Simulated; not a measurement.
# C4H4F6O: single points with varied inputs, part 2 of 2

Gaussian basis; the settings change from run to run. Earlier steps stand in the parts before.

### Step 6. B2GP-PLYP/pcseg-2

Options: unrestricted orbitals, high accuracy.

Input file in.yaml:

```yaml
crystal:
  periodic: [false, false, false]
  atoms:
    - {symbol: F, position_ang: [-0.508247, -0.735460, -2.527670]}
    - {symbol: C, position_ang: [-0.511637, 0.556099, -2.138857]}
    - {symbol: F, position_ang: [-1.667016, 1.099738, -2.511236]}
    - {symbol: O, position_ang: [-0.468642, 0.635238, -0.767662]}
    - {symbol: C, position_ang: [0.736573, 0.270860, -0.186927]}
    - {symbol: F, position_ang: [1.666741, 1.251314, -0.401540]}
    - {symbol: C, position_ang: [0.490091, 0.144986, 1.303711]}
    - {symbol: F, position_ang: [1.663315, -0.218192, 1.899989]}
    - {symbol: C, position_ang: [-0.580577, -0.884918, 1.617768]}
    - {symbol: F, position_ang: [-0.205537, -2.097480, 1.147894]}
    - {symbol: F, position_ang: [-0.724233, -0.983407, 2.955406]}
    - {symbol: H, position_ang: [0.323402, 1.069932, -2.623474]}
    - {symbol: H, position_ang: [1.134214, -0.657414, -0.608183]}
    - {symbol: H, position_ang: [0.173398, 1.117130, 1.696275]}
    - {symbol: H, position_ang: [-1.543545, -0.619127, 1.173805]}
basis:
  gaussian: {orbitals: pcseg-2}
magnetization: {spin_polarized: true, initial_magnetization: 0}
hamiltonian: {xc: {name: B2GP-PLYP}}
accuracy: high
output: {forces: true}
```

Run with:

```sh
$ dft run in.yaml --threads 4 --pin off --events-out ev --progress --plain --max-ram 66560MiB --backend cuda --devices 0, --max-vram 37GiB
```

What it wrote, cut to the lines that bear on the results:

```text
Functional definition: B2GP-PLYP
  name "B2GP-PLYP"
  cite "Karton, Tarnopolsky, Lamère, Schatz & Martin, J. Phys. Chem. A 112, 12868 (2008) doi:10.1021/jp801805p"
  cite "Becke, Phys. Rev. A 38, 3098 (1988) doi:10.1103/PhysRevA.38.3098"
  cite "Lee, Yang & Parr, Phys. Rev. B 37, 785 (1988) doi:10.1103/PhysRevB.37.785"
[...]
7192 factors; integrals over basis functions are off by at most 9.0e-8 eV
[...]
mean field -22526.96497175 eV, -827.8506933867 hartree, gradient 5.7e-8 eV, S^2 0.000000; 0 other end points of the search recorded, 0 dependent functions left out
11 core orbitals not correlated: weight in the atoms' cores, before any rotation towards them, 1.000 or more for the frozen orbitals, at most 0.000 for the correlated occupied ones
reference -22526.96499404 eV, -827.8506942056 hartree; 34, 34 occupied and 341, 341 virtual orbitals, 7192 factors
[...]
Atom 5 at     1.666741     1.251314    -0.401540 Å, force     0.076639     0.085450    -0.024159 eV/Å
Atom 6 at     0.490091     0.144986     1.303711 Å, force    -0.216496     0.261415     0.016285 eV/Å
Atom 7 at     1.663315    -0.218192     1.899989 Å, force     0.125208    -0.043350     0.065501 eV/Å
Atom 8 at    -0.580577    -0.884918     1.617768 Å, force    -0.262453     0.189318    -0.184385 eV/Å
Atom 9 at    -0.205537    -2.097480     1.147894 Å, force     0.034338    -0.099672    -0.035097 eV/Å
Atom 10 at    -0.724233    -0.983407     2.955406 Å, force    -0.005136    -0.010220     0.104568 eV/Å
Atom 11 at     0.323402     1.069932    -2.623474 Å, force    -0.221221    -0.135848     0.128738 eV/Å
Atom 12 at     1.134214    -0.657414    -0.608183 Å, force    -0.089018     0.215700     0.084613 eV/Å
Atom 13 at     0.173398     1.117130     1.696275 Å, force     0.073884    -0.206878    -0.082847 eV/Å
Atom 14 at    -1.543545    -0.619127     1.173805 Å, force     0.238349    -0.073874     0.118887 eV/Å
Dipole moment:    -0.070349     0.283986    -0.266747 e Å
```

Wall time 33 s (1 × H100 (card shared with other runs) with 4 threads of AMD EPYC 7R13, shared host); peak host memory 7.7 GiB.

Largest force 0.377 eV/Å, dipole 1.90 D, ⟨S²⟩ 0.000.

### Step 7. HSE06/def2-SVP

This run has density fitting with def2-universal-jkfit, D4 dispersion.

Edit in.yaml of step 6 so:

```diff
@@ -19,6 +19,3 @@
 basis:
-  gaussian: {orbitals: pcseg-2}
-magnetization: {spin_polarized: true, initial_magnetization: 0}
-hamiltonian: {xc: {name: B2GP-PLYP}}
-accuracy: high
-output: {forces: true}
+  gaussian: {orbitals: def2-SVP, fitting: {mean_field: def2-universal-jkfit}}
+hamiltonian: {xc: {name: HSE06}, dispersion: d4}
```

Run with:

```sh
$ dft run in.yaml --threads 4 --pin off --events-out ev --progress --plain --max-ram 66560MiB --backend cpu
```

What it wrote, cut to the lines that bear on the results:

```text
Functional definition: HSE06
  name "HSE06"
  cite "Heyd, Scuseria & Ernzerhof, J. Chem. Phys. 118, 8207 (2003) doi:10.1063/1.1564060"
  cite "Krukau, Vydrov, Izmaylov & Scuseria, J. Chem. Phys. 125, 224106 (2006) doi:10.1063/1.2404663"
  cite "Heyd & Scuseria, J. Chem. Phys. 120, 7274 (2004) doi:10.1063/1.1668634"
  cite "Ernzerhof & Perdew, J. Chem. Phys. 109, 3313 (1998) doi:10.1063/1.476928"
  cite "Perdew, Burke & Ernzerhof, Phys. Rev. Lett. 77, 3865 (1996) doi:10.1103/PhysRevLett.77.3865"
  parent pbe
[...]
  # The whole range is PBE's own exchange, as in plane waves. The composition of these papers is wPBEh.
[...]
911 factors; integrals over basis functions are off by at most 2.1e-1 eV
911 factors; integrals over basis functions are off by at most 1.8e-7 eV
[...]
mean field -22520.75295848 eV, -827.6224061094 hartree, gradient 8.8e-5 eV, S^2 0.000000; 0 other end points of the search recorded, 0 dependent functions left out
reference -22520.75298522 eV, -827.6224070921 hartree; 45, 45 occupied and 129, 129 virtual orbitals, 911 factors
Total energy: -22521.00732985 eV, -827.6317540851 hartree
```

Wall time 2.9 s (4 threads of AMD EPYC 7R13, shared host); peak memory 0.75 GiB.

### Step 8. wPBEh/cc-pVDZ

Options: the search for lower states set to light.

Edit in.yaml of step 7 so:

```diff
@@ -19,3 +19,5 @@
 basis:
-  gaussian: {orbitals: def2-SVP, fitting: {mean_field: def2-universal-jkfit}}
-hamiltonian: {xc: {name: HSE06}, dispersion: d4}
+  gaussian: {orbitals: cc-pVDZ}
+hamiltonian: {xc: {name: wPBEh}}
+scf: {lower_state_search: light}
+output: {forces: true}
```

Launched as before.

What it wrote, cut to the lines that bear on the results:

```text
Functional definition: wPBEh
  name "wPBEh"
  cite "Heyd, Scuseria & Ernzerhof, J. Chem. Phys. 118, 8207 (2003) doi:10.1063/1.1564060"
  cite "Krukau, Vydrov, Izmaylov & Scuseria, J. Chem. Phys. 125, 224106 (2006) doi:10.1063/1.2404663"
  cite "Heyd & Scuseria, J. Chem. Phys. 120, 7274 (2004) doi:10.1063/1.1668634"
  cite "Ernzerhof & Perdew, J. Chem. Phys. 109, 3313 (1998) doi:10.1063/1.476928"
  cite "Perdew, Burke & Ernzerhof, Phys. Rev. Lett. 77, 3865 (1996) doi:10.1103/PhysRevLett.77.3865"
  parent pbe
[...]
1593 factors; integrals over basis functions are off by at most 9.7e-4 eV
125 factors; integrals over basis functions are off by at most 2.0e-7 eV
[...]
mean field -22541.93446680 eV, -828.4008121829 hartree, gradient 1.9e-5 eV, S^2 0.000000; 0 other end points of the search recorded, 0 dependent functions left out
[...]
Atom 5 at     1.666741     1.251314    -0.401540 Å, force     0.121745     0.150321    -0.049783 eV/Å
Atom 6 at     0.490091     0.144986     1.303711 Å, force    -0.158670    -0.200132    -0.176929 eV/Å
Atom 7 at     1.663315    -0.218192     1.899989 Å, force     0.222378    -0.092988     0.095943 eV/Å
Atom 8 at    -0.580577    -0.884918     1.617768 Å, force     0.131686     0.152735    -0.000403 eV/Å
Atom 9 at    -0.205537    -2.097480     1.147894 Å, force     0.110871    -0.201036    -0.109166 eV/Å
Atom 10 at    -0.724233    -0.983407     2.955406 Å, force     0.004260    -0.003186     0.225567 eV/Å
Atom 11 at     0.323402     1.069932    -2.623474 Å, force     0.228846     0.128228    -0.081672 eV/Å
Atom 12 at     1.134214    -0.657414    -0.608183 Å, force     0.052227    -0.254117    -0.086031 eV/Å
Atom 13 at     0.173398     1.117130     1.696275 Å, force    -0.088798     0.241242     0.054396 eV/Å
Atom 14 at    -1.543545    -0.619127     1.173805 Å, force    -0.223881     0.086715    -0.135840 eV/Å
Dipole moment:    -0.059867     0.255199    -0.242376 e Å
```

Run time: 4 s. Hardware: 4 threads of AMD EPYC 7R13, shared host; peak memory 0.63 GiB.

Largest force 0.311 eV/Å, dipole 1.71 D.

### Step 9. SPW92/STO-3G

Options: atoms shaken by 0.08 Å, the search for lower states set to off.

Input file in.yaml:

```yaml
crystal:
  periodic: [false, false, false]
  atoms:
    - {symbol: F, position_ang: [-0.445801, -0.757538, -2.502612]}
    - {symbol: C, position_ang: [-0.441291, 0.596991, -2.134624]}
    - {symbol: F, position_ang: [-1.656484, 1.372201, -2.552798]}
    - {symbol: O, position_ang: [-0.506990, 0.532204, -0.851570]}
    - {symbol: C, position_ang: [0.718808, 0.199364, 0.001736]}
    - {symbol: F, position_ang: [1.662852, 1.275903, -0.349136]}
    - {symbol: C, position_ang: [0.564356, 0.068137, 1.364789]}
    - {symbol: F, position_ang: [1.666128, -0.252964, 1.870241]}
    - {symbol: C, position_ang: [-0.416106, -0.869345, 1.674759]}
    - {symbol: F, position_ang: [-0.249511, -2.067801, 1.188464]}
    - {symbol: F, position_ang: [-0.721319, -0.932173, 2.908311]}
    - {symbol: H, position_ang: [0.191454, 1.029822, -2.634545]}
    - {symbol: H, position_ang: [1.093572, -0.610466, -0.700043]}
    - {symbol: H, position_ang: [0.110672, 1.143531, 1.718904]}
    - {symbol: H, position_ang: [-1.477989, -0.622182, 1.145408]}
basis:
  gaussian: {orbitals: STO-3G}
hamiltonian: {xc: {name: SPW92}}
scf: {lower_state_search: off}
```

Same command.

What it wrote, cut to the lines that bear on the results:

```text
Functional definition: SPW92
  name "SPW92"
  cite "Dirac, Proc. Camb. Phil. Soc. 26, 376 (1930) doi:10.1017/S0305004100016108"
  cite "Slater, Phys. Rev. 81, 385 (1951) doi:10.1103/PhysRev.81.385"
  cite "Perdew & Wang, Phys. Rev. B 45, 13244 (1992) doi:10.1103/PhysRevB.45.13244"
[...]
882 factors; integrals over basis functions are off by at most 4.6e-5 eV
[...]
mean field -22077.51368326 eV, -811.3336631836 hartree, gradient 9.6e-6 eV, S^2 0.000000; 0 other end points of the search recorded, 0 dependent functions left out
reference -22077.51370124 eV, -811.3336638442 hartree; 45, 45 occupied and 14, 14 virtual orbitals, 882 factors
Total energy: -22077.51370124 eV, -811.3336638442 hartree
Checks for a lower state left out: stability, starts, cluster_reference, orbital_swaps, neighbouring_geometries, increment
```

Run time: 0.45 s. Hardware: 4 threads of AMD EPYC 7R13, shared host.

### Step 10. RPBE/pcseg-2

Options: D3(BJ) dispersion.

Input file in.yaml:

```yaml
crystal:
  periodic: [false, false, false]
  atoms:
    - {symbol: F, position_ang: [-0.508247, -0.735460, -2.527670]}
    - {symbol: C, position_ang: [-0.511637, 0.556099, -2.138857]}
    - {symbol: F, position_ang: [-1.667016, 1.099738, -2.511236]}
    - {symbol: O, position_ang: [-0.468642, 0.635238, -0.767662]}
    - {symbol: C, position_ang: [0.736573, 0.270860, -0.186927]}
    - {symbol: F, position_ang: [1.666741, 1.251314, -0.401540]}
    - {symbol: C, position_ang: [0.490091, 0.144986, 1.303711]}
    - {symbol: F, position_ang: [1.663315, -0.218192, 1.899989]}
    - {symbol: C, position_ang: [-0.580577, -0.884918, 1.617768]}
    - {symbol: F, position_ang: [-0.205537, -2.097480, 1.147894]}
    - {symbol: F, position_ang: [-0.724233, -0.983407, 2.955406]}
    - {symbol: H, position_ang: [0.323402, 1.069932, -2.623474]}
    - {symbol: H, position_ang: [1.134214, -0.657414, -0.608183]}
    - {symbol: H, position_ang: [0.173398, 1.117130, 1.696275]}
    - {symbol: H, position_ang: [-1.543545, -0.619127, 1.173805]}
basis:
  gaussian: {orbitals: pcseg-2}
hamiltonian: {xc: {name: RPBE}, dispersion: d3bj}
```

Run with:

```sh
$ dft run in.yaml --threads 4 --pin off --events-out ev --progress --plain --max-ram 66560MiB --backend cuda --devices 0, --max-vram 37GiB
```

What it wrote:

```text
Functional definition: RPBE
  name "RPBE"
  cite "Hammer, Hansen & Nørskov, Phys. Rev. B 59, 7413 (1999) doi:10.1103/PhysRevB.59.7413"
  cite "Perdew, Burke & Ernzerhof, Phys. Rev. Lett. 77, 3865 (1996) doi:10.1103/PhysRevLett.77.3865"
  parameter kappa = 0.804
  parameter beta = 0.06672455060314922
  exchange = rpbe_x(kappa = kappa, mu = beta*pi^2/3)
  correlation = pbe_c(beta = beta)
1932 factors; their error is unknown
mean field evaluation 1: about -22561.7699 eV, gradient 6.4e1 eV
mean field evaluation 2: about -22554.9502 eV, gradient 8.9e1 eV
mean field evaluation 4: about -22568.5445 eV, gradient 5.6e0 eV
mean field evaluation 8: about -22568.5879 eV, gradient 2.2e-1 eV
mean field evaluation 16: about -22568.4692 eV, gradient 4.4e-4 eV
mean field -22568.46919670 eV, -829.3759455207 hartree, gradient 8.1e-5 eV, S^2 0.000000; 0 other end points of the search recorded, 0 dependent functions left out
reference -22568.46924303 eV, -829.3759472233 hartree; 45, 45 occupied and 341, 341 virtual orbitals, 1932 factors
Total energy: -22569.85711773 eV, -829.4269506780 hartree
```

Wall time 4 s (1 × H100 (card shared with other runs) with 4 threads of AMD EPYC 7R13, shared host); peak host memory 0.89 GiB.

### Step 11. The runs in one table

```
                 level  charge  multiplicity  geometry  functions  energy (eV)    time
       RPBE/def2-TZVPD       1             2   relaxed        464   -22559.222    16 s
CAM-B3LYP/x2c-TZVPPall       0             3   relaxed        397   -22573.575    20 s
            RPBE/6-31G       1             2   relaxed        107   -22541.696   6.5 s
            PBE/STO-3G       0             1   relaxed         59   -22220.132   1.1 s
     B2GP-PLYP/pcseg-2       0             1   relaxed        386   -22552.665    33 s
        HSE06/def2-SVP       0             1   relaxed        174   -22521.007   2.9 s
         wPBEh/cc-pVDZ       0             1   relaxed        174   -22541.934     4 s
          SPW92/STO-3G       0             1    shaken         59   -22077.514  0.45 s
          RPBE/pcseg-2       0             1   relaxed        386   -22569.857     4 s
```

### Step 12. Results

The summary covers parts 1 to 2.

| quantity | value |
| --- | --- |
| runs | 9 |
| quickest | SPW92/STO-3G, 0.45 s |
| slowest | B2GP-PLYP/pcseg-2, 33 s |
| spread of total energies, same state and geometry | 349.7 eV |
| dipole, same state and geometry | 0.80 to 1.90 D |

**Reading.** B2GP-PLYP/pcseg-2 took 72 times as long as SPW92/STO-3G. The jobs differ in tasks and options as well as level. Total energies at one charge and spin differ by 350 eV between levels, so only differences within one level mean anything. At the PBE0-D4/def2-TZVP geometry and in the same state, the sound runs without point charges leave forces up to 5.08 eV/Å (PBE/STO-3G). At that geometry and state the dipole changes by 139 % between the lowest and highest value.
